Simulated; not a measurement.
# KMnF3 (Pm-3m): SCF with some post-processing

A script is to give an SCF with some post-processing; the system is KMnF3 (Pm-3m).

Computed with an electronic-structure code, driven from Python. Level of theory: DFT r2SCAN+U, plane waves, PAW.

## 1. The structure

It takes space group Pm-3m (No. 221, cubic). The conventional cell has a = 4.189 Å, b = 4.189 Å, c = 4.189 Å, α = 90.00°, β = 90.00°, γ = 90.00°. K (site symmetry m-3m) has 12 F at 2.96 Å in its first shell of neighbours. Mn (site symmetry m-3m) has 6 F at 2.09 Å in its first shell of neighbours. Around F (site symmetry 4/mmm) lie 2 Mn at 2.09 Å and 4 K at 2.96 Å.

The script holds or builds the structure itself.

## 2. The code

Input file report_kmnf3.py:

```python
import itertools
import warnings

import dft as az
import numpy as np

XC = "r2scan"
CUTOFF = 500
OCCUPATIONS = "Fermi-Dirac"


def main() -> None:
    warnings.simplefilter("ignore", az.DeckWarning)

    crystal = (
        az.Lattice.of((4.1893, 0.0, 0.0), (0.0, 4.1893, 0.0), (0.0, 0.0, 4.1893))
        .atom("K", (0.5, 0.5, 0.5))
        .atom("Mn", (0.0, 0.0, 0.0))
        .atom("F", (0.5, 0.0, 0.0))
        .atom("F", (0.0, 0.5, 0.0))
        .atom("F", (0.0, 0.0, 0.5))
        .moments(Mn=4)
    )

    model = (
        crystal.calculation()
        .functional(XC)
        .basis(CUTOFF)
        .kpoints(7)
        .occupations(OCCUPATIONS, width=50 * az.meV)
        .spin("collinear")
        .hubbard("Mn", "d", u=5.9, j=0.9)
        .cutoff_correction(900)
        .density_of_states(energy_step=0.1)
        .density()
    )
    planned = model.session().plan(threads=1)
    facts = planned.describe()
    print("plan:", facts["n_bands"], "bands,", len(facts["kpoints_frac"]), "k-points, plane waves", facts["n_pw_range"], "grid", facts["fft_dense"])
    out = planned.execute()
    summary = out.report

    print("%-22s %14.5f eV" % ("F = E - TS", summary["free_energy_ev"]))
    print("%-22s %14.5f eV" % ("E", summary["internal_energy_ev"]))
    print("%-22s %14.5f eV" % ("Harris-Foulkes", summary["harris_foulkes_ev"]))
    print("%-22s %14.5f eV" % ("Fermi level", summary["fermi_energy_ev"]))

    estimate = summary.get("cutoff_correction")
    if estimate:
        print("towards {} eV the energy would change by {:.2f} meV/atom".format(estimate["reference_ecutwfc_ev"], 1000 * estimate["energy_ev"] / len(out.lattice.sites)))

    for term in (az.EnergyTerm.SMEARING, az.EnergyTerm.DISPERSION):
        print(f"F without {term.name.lower()}: {az.free_energy_without(summary, term):.5f} eV")

    print("site moments (muB):", [round(m, 2) for m in summary["site_moments_mub"]])
    print("electrons up, down:", [round(n, 3) for n in summary["spin_occupation_sums"]])

    dos = out.density_of_states()
    energy = np.asarray(dos.energies_ev) - dos.fermi_ev
    states, count = np.asarray(dos.spin_summed_g_bin_mean_per_ev), np.asarray(dos.spin_summed_integrated)
    g_fermi = float(np.interp(0.0, energy, states))
    print(f"g(E_F) = {g_fermi:.3f} states/eV per cell")
    gamma = np.pi ** 2 / 3 * 8.617333e-5 ** 2 * g_fermi * 96485.33e3 / len(out.lattice.sites)
    print(f"bare Sommerfeld coefficient {gamma:.2f} mJ/(mol of atoms K^2)")
    for low, high in ((-10, -6), (-6, -3), (-3, 0), (0, 3)):
        print(f"states between {low} and {high} eV: {np.interp(high, energy, count) - np.interp(low, energy, count):.3f}")

    print("Hubbard energy {:.4f} eV".format(summary["components"]["e_hubbard"]))
    print(sorted(summary["hubbard"]))

    rho = out.density()
    total = sum(channel.density_e_per_ang3 for channel in rho.channels[:2])
    grid_cell = np.asarray(rho.fft_grid_basis) @ out.lattice.cell_ang
    mesh = np.stack(np.meshgrid(*[np.arange(n) / n for n in rho.dims], indexing="ij"), axis=-1)
    for site in out.lattice.sites:
        offset = mesh - site.position_ang @ np.linalg.inv(grid_cell)
        offset -= offset.round()
        distance = np.min([np.linalg.norm((offset + shift) @ grid_cell, axis=-1) for shift in itertools.product((-1, 0, 1), repeat=3)], axis=0)
        inside = [total[distance < radius].sum() * rho.cell_volume_ang3 / total.size for radius in (0.8, 1.0, 1.2)]
        print(site.symbol, "electrons within 0.8, 1.0, 1.2 A:", np.round(inside, 2))


if __name__ == "__main__":
    main()
```

## 3. The run

Run with:

```bash
> python report_kmnf3.py
```

Log:

```text
plan: 30 bands, 20 k-points, plane waves [1853, 1880] grid [32, 32, 32]
F = E - TS                -7881.45647 eV
E                         -7881.45647 eV
Harris-Foulkes            -7881.45647 eV
Fermi level                   7.13594 eV
towards 900.0 eV the energy would change by -5.66 meV/atom
F without smearing: -7881.45647 eV
F without dispersion: -7881.45647 eV
site moments (muB): [-0.0, 4.28, 0.05, 0.05, 0.05]
electrons up, down: [25.0, 20.0]
g(E_F) = 0.000 states/eV per cell
bare Sommerfeld coefficient 0.00 mJ/(mol of atoms K^2)
states between -10 and -6 eV: 10.413
states between -6 and -3 eV: 11.795
states between -3 and 0 eV: 0.793
states between 0 and 3 eV: 0.095
Hubbard energy 0.4590 eV
['double_counting', 'liechtenstein', 'lowdin_gram_lambda_min', 'n_bare', 'n_eig', 'n_mat', 'n_scf']
K electrons within 0.8, 1.0, 1.2 A: [5.16 6.63 7.42]
Mn electrons within 0.8, 1.0, 1.2 A: [11.43 12.55 13.27]
F electrons within 0.8, 1.0, 1.2 A: [6.03 6.91 7.48]
F electrons within 0.8, 1.0, 1.2 A: [6.03 6.91 7.48]
F electrons within 0.8, 1.0, 1.2 A: [6.03 6.91 7.48]
```

It took 13 s on 1 thread of Intel Xeon 6975P-C (Granite Rapids), shared host; peak memory 0.65 GiB.

## 4. Size and end state of the run

The report of the run holds:

| item | value |
| --- | --- |
| SCF cycles in all | 13 |
| k-points solved | 20 |
| plane waves | 1863 |
| bands | 30 |
| valence electrons | 45 |
| free energy (eV) | -7881.45647 |
| Fermi level (eV) | 7.136 |

## 5. Results

| quantity | value |
| --- | --- |
| free energy | -7881.4565 eV (-1576.2913 eV/atom) |
| gap on the mesh | 3.78 eV |
| moment, net / absolute | 5.00 / 5.01 μB per cell |

On the mesh the gap is 3.78 eV; the true edges may lie between its points. What to keep in mind:
- Along an axis with an odd division the mesh misses the point at one half; a gap read on a finite mesh is an upper bound on this functional's gap.
- The zero of the levels is a convention of the potentials, so an absolute Fermi energy is no work function.
- With one magnetic atom the cell can hold only ferromagnetic order.
- The crystal has a gap of about 3.78 eV on the mesh; bins of finite width blur the band edges.
- Grid values close to the nuclei reflect the PAW or pseudopotential construction, not the all-electron fields.
- The computed bands are complete only to about 7.8 eV above the Fermi level; beyond that the density of states is undercounted.
